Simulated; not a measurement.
# AsH₂F (singlet): PBE, BLYP, r2SCAN, B97M-V, PBE0, B3LYP, wB97M-V, B2PLYP over vertical spin and charge gaps, def2-QZVPP

How well do these functionals follow the top wave-function level for AsH₂F (singlet) over vertical spin and charge gaps?

The runs use an electronic-structure code, Gaussian basis; def2-QZVPP, all electrons in the functionals, frozen cores in the correlation of double hybrids and RPA.

Plan: PBE, BLYP, r2SCAN, B97M-V, PBE0, B3LYP, wB97M-V, B2PLYP, at charge 0, singlet; charge 0, triplet; charge 1, doublet.

6 further runs of the same task are left out: 6 set aside as unsound or not needed.

**1. What is computed**

The geometry is a PBE0/def2-TZVP stationary point (not a proven minimum). No spin-orbit coupling is included. The filled d shell of As may be among the frozen orbitals whatever the setting's name suggests; the logs give the count.

4 atoms, charge 0, spin multiplicity 1.

Atoms are counted from 1 here; the program's logs count them from 0.

Bond lengths: F1–As2 1.753 Å, As2–H3 1.531 Å, As2–H4 1.531 Å. Angles: F1–As2–H3 95.5°, F1–As2–H4 95.5°, H3–As2–H4 90.8°.

No dispersion term is added; B97M-V, wB97M-V hold VV10 nonlocal correlation. B3LYP takes the VWN-RPA correlation.

The geometry shown and the zero of energy belong to the point charge 0, singlet. The yardstick, RCCSD(T), and other wave-function levels (R restricted, U unrestricted, valence and pair active spaces) come from earlier runs.

**2. PBE, charge 0, singlet**

Input file in.yaml:

```yaml
crystal:
  periodic: [false, false, false]
  atoms:
    - {symbol: F, position_ang: [-0.051694, 0.000000, 1.407864]}
    - {symbol: As, position_ang: [0.040417, 0.000000, -0.342367]}
    - {symbol: H, position_ang: [-1.014957, -1.090185, -0.543926]}
    - {symbol: H, position_ang: [-1.014945, 1.090196, -0.543925]}
basis:
  gaussian: {orbitals: "def2-QZVPP.json"}
hamiltonian: {xc: {name: PBE}}
output: {orbitals: {seedname: orbitals}}
```

Run with:

```bash
> dft run in.yaml --threads 1 --pin off --events-out ev --progress --plain --max-ram 2393MiB
```

Standard output:

```text
Functional definition: PBE
  name "PBE"
  cite "Perdew, Burke & Ernzerhof, Phys. Rev. Lett. 77, 3865 (1996) doi:10.1103/PhysRevLett.77.3865"
  parent pbe
  parameter kappa = 0.804
  parameter beta = 0.06672455060314922
  exchange = pbe_x(kappa = kappa, mu = beta*pi^2/3)
  correlation = pbe_c(beta = beta)
806 factors; their error is unknown
mean field evaluation 1: about -63579.9178 eV, gradient 3.9e1 eV
mean field evaluation 2: about -63568.9374 eV, gradient 9.5e1 eV
mean field evaluation 4: about -63581.8821 eV, gradient 3.8e0 eV
mean field evaluation 8: about -63581.8973 eV, gradient 2.1e-1 eV
mean field evaluation 16: about -63581.8974 eV, gradient 2.5e-5 eV
mean field -63581.89736380 eV, -2336.5916307618 hartree, gradient 2.5e-5 eV, S^2 0.000000; 0 other end points of the search recorded, 0 dependent functions left out
reference -63581.89739725 eV, -2336.5916319909 hartree; 22, 22 occupied and 184, 184 virtual orbitals, 806 factors
Total energy: -63581.89739725 eV, -2336.5916319909 hartree
```

Run time: 2.8 s. Hardware: 1 thread of Arm Neoverse V2, shared host.

**3. PBE, charge 0, triplet**

Edit in.yaml of step 2 so:

```diff
@@ -9,2 +9,3 @@
   gaussian: {orbitals: "def2-QZVPP.json"}
+magnetization: {spin_polarized: true, initial_magnetization: 2}
 hamiltonian: {xc: {name: PBE}}
```

Same command.

Standard output:

```text
Functional definition: PBE
  name "PBE"
  cite "Perdew, Burke & Ernzerhof, Phys. Rev. Lett. 77, 3865 (1996) doi:10.1103/PhysRevLett.77.3865"
  parent pbe
  parameter kappa = 0.804
  parameter beta = 0.06672455060314922
  exchange = pbe_x(kappa = kappa, mu = beta*pi^2/3)
  correlation = pbe_c(beta = beta)
806 factors; their error is unknown
mean field evaluation 1: about -63575.1778 eV, gradient 3.0e1 eV
mean field evaluation 2: about -63545.7388 eV, gradient 9.5e1 eV
mean field evaluation 4: about -63577.5834 eV, gradient 4.8e0 eV
mean field evaluation 8: about -63577.6544 eV, gradient 1.9e-1 eV
mean field evaluation 16: about -63577.6498 eV, gradient 5.7e-5 eV
mean field evaluation 32: about -63576.3191 eV, gradient 1.1e0 eV
mean field -63577.64981251 eV, -2336.4355361309 hartree, gradient 5.7e-5 eV, S^2 2.002201; 6 other end points of the search recorded, 0 dependent functions left out
reference -63577.64985141 eV, -2336.4355375604 hartree; 23, 21 occupied and 183, 185 virtual orbitals, 806 factors
Total energy: -63577.64985141 eV, -2336.4355375604 hartree
```

It took 16 s on 1 thread of Arm Neoverse V2, shared host; peak memory 0.38 GiB.

From the report: ⟨S²⟩ of the determinant 2.002 (pure triplet: 2.00).

From charge 0, singlet: +98.0 kcal/mol.

**4. PBE, charge 1, doublet**

Edit in.yaml of step 3 so:

```diff
@@ -9,3 +9,4 @@
   gaussian: {orbitals: "def2-QZVPP.json"}
-magnetization: {spin_polarized: true, initial_magnetization: 2}
+total_charge: 1
+magnetization: {spin_polarized: true, initial_magnetization: 1}
 hamiltonian: {xc: {name: PBE}}
```

Same command.

Standard output:

```text
Functional definition: PBE
  name "PBE"
  cite "Perdew, Burke & Ernzerhof, Phys. Rev. Lett. 77, 3865 (1996) doi:10.1103/PhysRevLett.77.3865"
  parent pbe
  parameter kappa = 0.804
  parameter beta = 0.06672455060314922
  exchange = pbe_x(kappa = kappa, mu = beta*pi^2/3)
  correlation = pbe_c(beta = beta)
806 factors; their error is unknown
mean field evaluation 1: about -63556.3138 eV, gradient 7.2e1 eV
mean field evaluation 2: about -63282.1874 eV, gradient 1.8e2 eV
mean field evaluation 4: about -63570.7624 eV, gradient 1.4e1 eV
mean field evaluation 8: about -63571.3888 eV, gradient 3.6e-1 eV
mean field evaluation 16: about -63571.3843 eV, gradient 9.1e-5 eV
mean field -63571.38427505 eV, -2336.2052818763 hartree, gradient 1.2e-5 eV, S^2 0.752016; 3 other end points of the search recorded, 0 dependent functions left out
reference -63571.38430924 eV, -2336.2052831326 hartree; 22, 21 occupied and 184, 185 virtual orbitals, 806 factors
Total energy: -63571.38430924 eV, -2336.2052831326 hartree
```

Wall time 11 s (1 thread of Arm Neoverse V2, shared host); peak memory 0.37 GiB.

From the report: ⟨S²⟩ of the determinant 0.752 (pure doublet: 0.75).

From charge 0, singlet: +242.4 kcal/mol.

**5. BLYP, charge 0, singlet**

Edit in.yaml of step 4 so:

```diff
@@ -9,5 +9,2 @@
   gaussian: {orbitals: "def2-QZVPP.json"}
-total_charge: 1
-magnetization: {spin_polarized: true, initial_magnetization: 1}
-hamiltonian: {xc: {name: PBE}}
-output: {orbitals: {seedname: orbitals}}
+hamiltonian: {xc: {name: BLYP}}
```

Same command.

Standard output:

```text
Functional definition: BLYP
  name "BLYP"
  cite "Becke, Phys. Rev. A 38, 3098 (1988) doi:10.1103/PhysRevA.38.3098"
  cite "Lee, Yang & Parr, Phys. Rev. B 37, 785 (1988) doi:10.1103/PhysRevB.37.785"
  parameter beta = 0.0042
  parameter a = 0.04918
  parameter b = 0.132
  parameter c = 0.2533
  parameter d = 0.349
  exchange = b88_x(beta = beta)
  correlation = lyp_c(a = a, b = b, c = c, d = d)
806 factors; their error is unknown
mean field evaluation 1: about -63592.5427 eV, gradient 4.2e1 eV
mean field evaluation 2: about -63578.5601 eV, gradient 1.1e2 eV
mean field evaluation 4: about -63594.8530 eV, gradient 4.5e0 eV
mean field evaluation 8: about -63594.8759 eV, gradient 2.2e-1 eV
mean field evaluation 16: about -63594.8760 eV, gradient 1.8e-5 eV
mean field -63594.87595921 eV, -2337.0685853459 hartree, gradient 1.8e-5 eV, S^2 0.000000; 0 other end points of the search recorded, 0 dependent functions left out
reference -63594.87623137 eV, -2337.0685953477 hartree; 22, 22 occupied and 184, 184 virtual orbitals, 806 factors
Total energy: -63594.87623137 eV, -2337.0685953477 hartree
```

It took 2.7 s on 1 thread of Arm Neoverse V2, shared host.

**6. BLYP, charge 0, triplet**

Edit in.yaml of step 5 so:

```diff
@@ -9,2 +9,3 @@
   gaussian: {orbitals: "def2-QZVPP.json"}
+magnetization: {spin_polarized: true, initial_magnetization: 2}
 hamiltonian: {xc: {name: BLYP}}
```

Launched as before.

Standard output:

```text
Functional definition: BLYP
  name "BLYP"
  cite "Becke, Phys. Rev. A 38, 3098 (1988) doi:10.1103/PhysRevA.38.3098"
  cite "Lee, Yang & Parr, Phys. Rev. B 37, 785 (1988) doi:10.1103/PhysRevB.37.785"
  parameter beta = 0.0042
  parameter a = 0.04918
  parameter b = 0.132
  parameter c = 0.2533
  parameter d = 0.349
  exchange = b88_x(beta = beta)
  correlation = lyp_c(a = a, b = b, c = c, d = d)
806 factors; their error is unknown
mean field evaluation 1: about -63587.6770 eV, gradient 3.2e1 eV
mean field evaluation 2: about -63552.9804 eV, gradient 1.0e2 eV
mean field evaluation 4: about -63590.3784 eV, gradient 6.1e0 eV
mean field evaluation 8: about -63590.4923 eV, gradient 2.1e-1 eV
mean field evaluation 16: about -63590.4877 eV, gradient 6.4e-5 eV
mean field evaluation 32: about -63589.0783 eV, gradient 9.5e-4 eV
mean field -63590.48771511 eV, -2336.9073203497 hartree, gradient 2.2e-5 eV, S^2 2.001766; 6 other end points of the search recorded, 0 dependent functions left out
reference -63590.48799754 eV, -2336.9073307288 hartree; 23, 21 occupied and 183, 185 virtual orbitals, 806 factors
Total energy: -63590.48799754 eV, -2336.9073307288 hartree
```

Wall time 17 s (1 thread of Arm Neoverse V2, shared host); peak memory 0.38 GiB.

From the report: ⟨S²⟩ of the determinant 2.002 (pure triplet: 2.00).

From charge 0, singlet: +101.2 kcal/mol.

**7. BLYP, charge 1, doublet**

Edit in.yaml of step 6 so:

```diff
@@ -9,3 +9,4 @@
   gaussian: {orbitals: "def2-QZVPP.json"}
-magnetization: {spin_polarized: true, initial_magnetization: 2}
+total_charge: 1
+magnetization: {spin_polarized: true, initial_magnetization: 1}
 hamiltonian: {xc: {name: BLYP}}
```

Launched as before.

Standard output:

```text
Functional definition: BLYP
  name "BLYP"
  cite "Becke, Phys. Rev. A 38, 3098 (1988) doi:10.1103/PhysRevA.38.3098"
  cite "Lee, Yang & Parr, Phys. Rev. B 37, 785 (1988) doi:10.1103/PhysRevB.37.785"
  parameter beta = 0.0042
  parameter a = 0.04918
  parameter b = 0.132
  parameter c = 0.2533
  parameter d = 0.349
  exchange = b88_x(beta = beta)
  correlation = lyp_c(a = a, b = b, c = c, d = d)
806 factors; their error is unknown
mean field evaluation 1: about -63568.5694 eV, gradient 7.5e1 eV
mean field evaluation 2: about -63289.4382 eV, gradient 1.8e2 eV
mean field evaluation 4: about -63583.6671 eV, gradient 1.5e1 eV
mean field evaluation 8: about -63584.4052 eV, gradient 3.8e-1 eV
mean field evaluation 16: about -63584.4007 eV, gradient 7.6e-5 eV
mean field -63584.40068709 eV, -2336.6836261958 hartree, gradient 1.0e-5 eV, S^2 0.752081; 3 other end points of the search recorded, 0 dependent functions left out
reference -63584.40095010 eV, -2336.6836358611 hartree; 22, 21 occupied and 184, 185 virtual orbitals, 806 factors
Total energy: -63584.40095010 eV, -2336.6836358611 hartree
```

Wall time 12 s (1 thread of Arm Neoverse V2, shared host); peak memory 0.37 GiB.

From the report: ⟨S²⟩ of the determinant 0.752 (pure doublet: 0.75).

From charge 0, singlet: +241.6 kcal/mol.

**8. r2SCAN, charge 0, singlet**

Edit in.yaml of step 7 so:

```diff
@@ -9,4 +9,2 @@
   gaussian: {orbitals: "def2-QZVPP.json"}
-total_charge: 1
-magnetization: {spin_polarized: true, initial_magnetization: 1}
-hamiltonian: {xc: {name: BLYP}}
+hamiltonian: {xc: {name: r2SCAN}}
```

The command is unchanged.

Standard output:

```text
Functional definition: r2SCAN
  name "r2SCAN"
  cite "Furness, Kaplan, Ning, Perdew & Sun, J. Phys. Chem. Lett. 11, 8208 (2020) doi:10.1021/acs.jpclett.0c02405"
  cite "Furness, Kaplan, Ning, Perdew & Sun, J. Phys. Chem. Lett. 11, 9248 (2020) doi:10.1021/acs.jpclett.0c03077"
  parent r2scan
  parameter k0 = 0.174
  parameter k1 = 0.065
  parameter a1 = 4.9479
  exchange = r2scan_x(k0 = k0, k1 = k1, a1 = a1)
  correlation = r2scan_c
806 factors; their error is unknown
mean field evaluation 1: about -63590.5004 eV, gradient 3.5e1 eV
mean field evaluation 2: about -63583.2656 eV, gradient 7.8e1 eV
mean field evaluation 4: about -63592.1607 eV, gradient 2.6e0 eV
mean field evaluation 8: about -63592.1679 eV, gradient 2.2e-1 eV
mean field evaluation 16: about -63592.1679 eV, gradient 3.4e-5 eV
mean field -63592.16787270 eV, -2336.9690650021 hartree, gradient 3.4e-5 eV, S^2 0.000000; 0 other end points of the search recorded, 0 dependent functions left out
reference -63592.16788334 eV, -2336.9690653932 hartree; 22, 22 occupied and 184, 184 virtual orbitals, 806 factors
Total energy: -63592.16788334 eV, -2336.9690653932 hartree
```

It took 6 s on 1 thread of Arm Neoverse V2, shared host.

**9. r2SCAN, charge 0, triplet**

Edit in.yaml of step 8 so:

```diff
@@ -9,2 +9,3 @@
   gaussian: {orbitals: "def2-QZVPP.json"}
+magnetization: {spin_polarized: true, initial_magnetization: 2}
 hamiltonian: {xc: {name: r2SCAN}}
```

Launched as before.

Standard output:

```text
Functional definition: r2SCAN
  name "r2SCAN"
  cite "Furness, Kaplan, Ning, Perdew & Sun, J. Phys. Chem. Lett. 11, 8208 (2020) doi:10.1021/acs.jpclett.0c02405"
  cite "Furness, Kaplan, Ning, Perdew & Sun, J. Phys. Chem. Lett. 11, 9248 (2020) doi:10.1021/acs.jpclett.0c03077"
  parent r2scan
  parameter k0 = 0.174
  parameter k1 = 0.065
  parameter a1 = 4.9479
  exchange = r2scan_x(k0 = k0, k1 = k1, a1 = a1)
  correlation = r2scan_c
806 factors; their error is unknown
mean field evaluation 1: about -63585.6336 eV, gradient 2.8e1 eV
mean field evaluation 2: about -63563.8117 eV, gradient 8.3e1 eV
mean field evaluation 4: about -63587.8246 eV, gradient 3.4e0 eV
mean field evaluation 8: about -63587.8635 eV, gradient 9.2e-2 eV
mean field evaluation 16: about -63587.8611 eV, gradient 3.3e-5 eV
mean field -63587.86107041 eV, -2336.8107929371 hartree, gradient 3.3e-5 eV, S^2 2.004904; 3 other end points of the search recorded, 0 dependent functions left out
reference -63587.86108506 eV, -2336.8107934755 hartree; 23, 21 occupied and 183, 185 virtual orbitals, 806 factors
Total energy: -63587.86108506 eV, -2336.8107934755 hartree
```

It took 26 s on 1 thread of Arm Neoverse V2, shared host; peak memory 0.42 GiB.

From the report: ⟨S²⟩ of the determinant 2.005 (pure triplet: 2.00).

From charge 0, singlet: +99.3 kcal/mol.

**10. r2SCAN, charge 1, doublet**

Edit in.yaml of step 9 so:

```diff
@@ -9,3 +9,4 @@
   gaussian: {orbitals: "def2-QZVPP.json"}
-magnetization: {spin_polarized: true, initial_magnetization: 2}
+total_charge: 1
+magnetization: {spin_polarized: true, initial_magnetization: 1}
 hamiltonian: {xc: {name: r2SCAN}}
```

Launched as before.

Standard output:

```text
Functional definition: r2SCAN
  name "r2SCAN"
  cite "Furness, Kaplan, Ning, Perdew & Sun, J. Phys. Chem. Lett. 11, 8208 (2020) doi:10.1021/acs.jpclett.0c02405"
  cite "Furness, Kaplan, Ning, Perdew & Sun, J. Phys. Chem. Lett. 11, 9248 (2020) doi:10.1021/acs.jpclett.0c03077"
  parent r2scan
  parameter k0 = 0.174
  parameter k1 = 0.065
  parameter a1 = 4.9479
  exchange = r2scan_x(k0 = k0, k1 = k1, a1 = a1)
  correlation = r2scan_c
806 factors; their error is unknown
mean field evaluation 1: about -63568.2447 eV, gradient 6.7e1 eV
mean field evaluation 2: about -63317.1871 eV, gradient 1.8e2 eV
mean field evaluation 4: about -63581.2795 eV, gradient 1.1e1 eV
mean field evaluation 8: about -63581.5478 eV, gradient 1.6e-1 eV
mean field evaluation 16: about -63581.5449 eV, gradient 7.3e-4 eV
mean field -63581.54488532 eV, -2336.5786774164 hartree, gradient 3.4e-5 eV, S^2 0.754687; 0 other end points of the search recorded, 0 dependent functions left out
reference -63581.54489703 eV, -2336.5786778470 hartree; 22, 21 occupied and 184, 185 virtual orbitals, 806 factors
Total energy: -63581.54489703 eV, -2336.5786778470 hartree
```

Wall time 13 s (1 thread of Arm Neoverse V2, shared host); peak memory 0.26 GiB.

From the report: ⟨S²⟩ of the determinant 0.755 (pure doublet: 0.75).

From charge 0, singlet: +245.0 kcal/mol.

**11. B97M-V, charge 0, singlet**

Edit in.yaml of step 10 so:

```diff
@@ -9,4 +9,2 @@
   gaussian: {orbitals: "def2-QZVPP.json"}
-total_charge: 1
-magnetization: {spin_polarized: true, initial_magnetization: 1}
-hamiltonian: {xc: {name: r2SCAN}}
+hamiltonian: {xc: {name: B97M-V}}
```

Launched as before.

Standard output (excerpt; [...] marks lines left out):

```text
Functional definition: B97M-V
  name "B97M-V"
  cite "Mardirossian & Head-Gordon, J. Chem. Phys. 142, 074111 (2015) doi:10.1063/1.4907719"
  cite "Becke, J. Chem. Phys. 107, 8554 (1997) doi:10.1063/1.475007"
  cite "Vydrov & Van Voorhis, J. Chem. Phys. 133, 244103 (2010) doi:10.1063/1.3521275"
  # Of w^i u^j: cxij and so on, Table III.
[...]
  gx(w, u) = cx00 + cx01*u + cx02*u^2 + (cx10 + cx11*u)*w
  gss(w, u) = css00 + css02*u^2 + css10*w + (css32*w^3 + css42*w^4)*u^2
  gos(w, u) = cos00 + cos01*u + cos03*u^3 + cos10*w + cos32*w^3*u^2
[...]
      + integral(e_c_pw_mod_opposite_spin*gos(b97_w_opposite, b97_u_opposite)) + vv10(b, c)
806 factors; their error is unknown
[...]
mean field -63581.37441373 eV, -2336.5724127009 hartree, gradient 7.5e-5 eV, S^2 0.000000; 0 other end points of the search recorded, 0 dependent functions left out
reference -63581.37446413 eV, -2336.5724145534 hartree; 22, 22 occupied and 184, 184 virtual orbitals, 806 factors
Total energy: -63581.37446413 eV, -2336.5724145534 hartree
```

It took 13 s on 1 thread of Arm Neoverse V2, shared host.

**12. B97M-V, charge 0, triplet**

Edit in.yaml of step 11 so:

```diff
@@ -9,2 +9,3 @@
   gaussian: {orbitals: "def2-QZVPP.json"}
+magnetization: {spin_polarized: true, initial_magnetization: 2}
 hamiltonian: {xc: {name: B97M-V}}
```

Launched as before.

Standard output (excerpt; [...] marks lines left out):

```text
Functional definition: B97M-V
  name "B97M-V"
  cite "Mardirossian & Head-Gordon, J. Chem. Phys. 142, 074111 (2015) doi:10.1063/1.4907719"
  cite "Becke, J. Chem. Phys. 107, 8554 (1997) doi:10.1063/1.475007"
  cite "Vydrov & Van Voorhis, J. Chem. Phys. 133, 244103 (2010) doi:10.1063/1.3521275"
  # Of w^i u^j: cxij and so on, Table III.
[...]
  gx(w, u) = cx00 + cx01*u + cx02*u^2 + (cx10 + cx11*u)*w
  gss(w, u) = css00 + css02*u^2 + css10*w + (css32*w^3 + css42*w^4)*u^2
  gos(w, u) = cos00 + cos01*u + cos03*u^3 + cos10*w + cos32*w^3*u^2
[...]
      + integral(e_c_pw_mod_opposite_spin*gos(b97_w_opposite, b97_u_opposite)) + vv10(b, c)
806 factors; their error is unknown
[...]
mean field -63576.92363536 eV, -2336.4088496129 hartree, gradient 3.3e-5 eV, S^2 2.003656; 3 other end points of the search recorded, 0 dependent functions left out
reference -63576.92369221 eV, -2336.4088517021 hartree; 23, 21 occupied and 183, 185 virtual orbitals, 806 factors
Total energy: -63576.92369221 eV, -2336.4088517021 hartree
```

Wall time 45 s (1 thread of Arm Neoverse V2, shared host); peak memory 0.48 GiB.

From the report: ⟨S²⟩ of the determinant 2.004 (pure triplet: 2.00).

From charge 0, singlet: +102.6 kcal/mol.

**13. B97M-V, charge 1, doublet**

Edit in.yaml of step 12 so:

```diff
@@ -9,3 +9,4 @@
   gaussian: {orbitals: "def2-QZVPP.json"}
-magnetization: {spin_polarized: true, initial_magnetization: 2}
+total_charge: 1
+magnetization: {spin_polarized: true, initial_magnetization: 1}
 hamiltonian: {xc: {name: B97M-V}}
```

Same command.

Standard output (excerpt; [...] marks lines left out):

```text
Functional definition: B97M-V
  name "B97M-V"
  cite "Mardirossian & Head-Gordon, J. Chem. Phys. 142, 074111 (2015) doi:10.1063/1.4907719"
  cite "Becke, J. Chem. Phys. 107, 8554 (1997) doi:10.1063/1.475007"
  cite "Vydrov & Van Voorhis, J. Chem. Phys. 133, 244103 (2010) doi:10.1063/1.3521275"
  # Of w^i u^j: cxij and so on, Table III.
[...]
  gx(w, u) = cx00 + cx01*u + cx02*u^2 + (cx10 + cx11*u)*w
  gss(w, u) = css00 + css02*u^2 + css10*w + (css32*w^3 + css42*w^4)*u^2
  gos(w, u) = cos00 + cos01*u + cos03*u^3 + cos10*w + cos32*w^3*u^2
[...]
      + integral(e_c_pw_mod_opposite_spin*gos(b97_w_opposite, b97_u_opposite)) + vv10(b, c)
806 factors; their error is unknown
[...]
mean field -63570.68903030 eV, -2336.1797321027 hartree, gradient 3.4e-5 eV, S^2 0.752740; 0 other end points of the search recorded, 0 dependent functions left out
reference -63570.68907973 eV, -2336.1797339194 hartree; 22, 21 occupied and 184, 185 virtual orbitals, 806 factors
Total energy: -63570.68907973 eV, -2336.1797339194 hartree
```

Run time: 24 s. Hardware: 1 thread of Arm Neoverse V2, shared host; peak memory 0.32 GiB.

From the report: ⟨S²⟩ of the determinant 0.753 (pure doublet: 0.75).

From charge 0, singlet: +246.4 kcal/mol.

**14. PBE0, charge 0, singlet**

Edit in.yaml of step 13 so:

```diff
@@ -9,4 +9,3 @@
   gaussian: {orbitals: "def2-QZVPP.json"}
-total_charge: 1
-magnetization: {spin_polarized: true, initial_magnetization: 1}
-hamiltonian: {xc: {name: B97M-V}}
+hamiltonian: {xc: {name: PBE0}}
+output: {orbitals: {seedname: orbitals}}
```

Launched as before.

Standard output:

```text
Functional definition: PBE0
  name "PBE0"
  cite "Adamo & Barone, J. Chem. Phys. 110, 6158 (1999) doi:10.1063/1.478522"
  cite "Perdew, Burke & Ernzerhof, Phys. Rev. Lett. 77, 3865 (1996) doi:10.1103/PhysRevLett.77.3865"
  parent pbe
  parameter a = 0.25
  parameter kappa = 0.804
  parameter beta = 0.06672455060314922
  exchange = (1 - a)*pbe_x(kappa = kappa, mu = beta*pi^2/3) + a*exact_x
  correlation = pbe_c(beta = beta)
875 factors; their error is unknown
mean field evaluation 1: about -63581.9076 eV, gradient 3.3e1 eV
mean field evaluation 2: about -63578.3008 eV, gradient 6.1e1 eV
mean field evaluation 4: about -63583.3737 eV, gradient 1.4e0 eV
mean field evaluation 8: about -63583.3760 eV, gradient 1.1e-2 eV
mean field evaluation 16: about -63583.5172 eV, gradient 2.3e-5 eV
mean field -63583.51720470 eV, -2336.6511588167 hartree, gradient 2.3e-5 eV, S^2 0.000000; 0 other end points of the search recorded, 0 dependent functions left out
reference -63583.51722954 eV, -2336.6511597295 hartree; 22, 22 occupied and 184, 184 virtual orbitals, 875 factors
Total energy: -63583.51722954 eV, -2336.6511597295 hartree
```

Wall time 4.8 s (1 thread of Arm Neoverse V2, shared host); peak memory 0.37 GiB.

(Continued in part 2 of 2.)
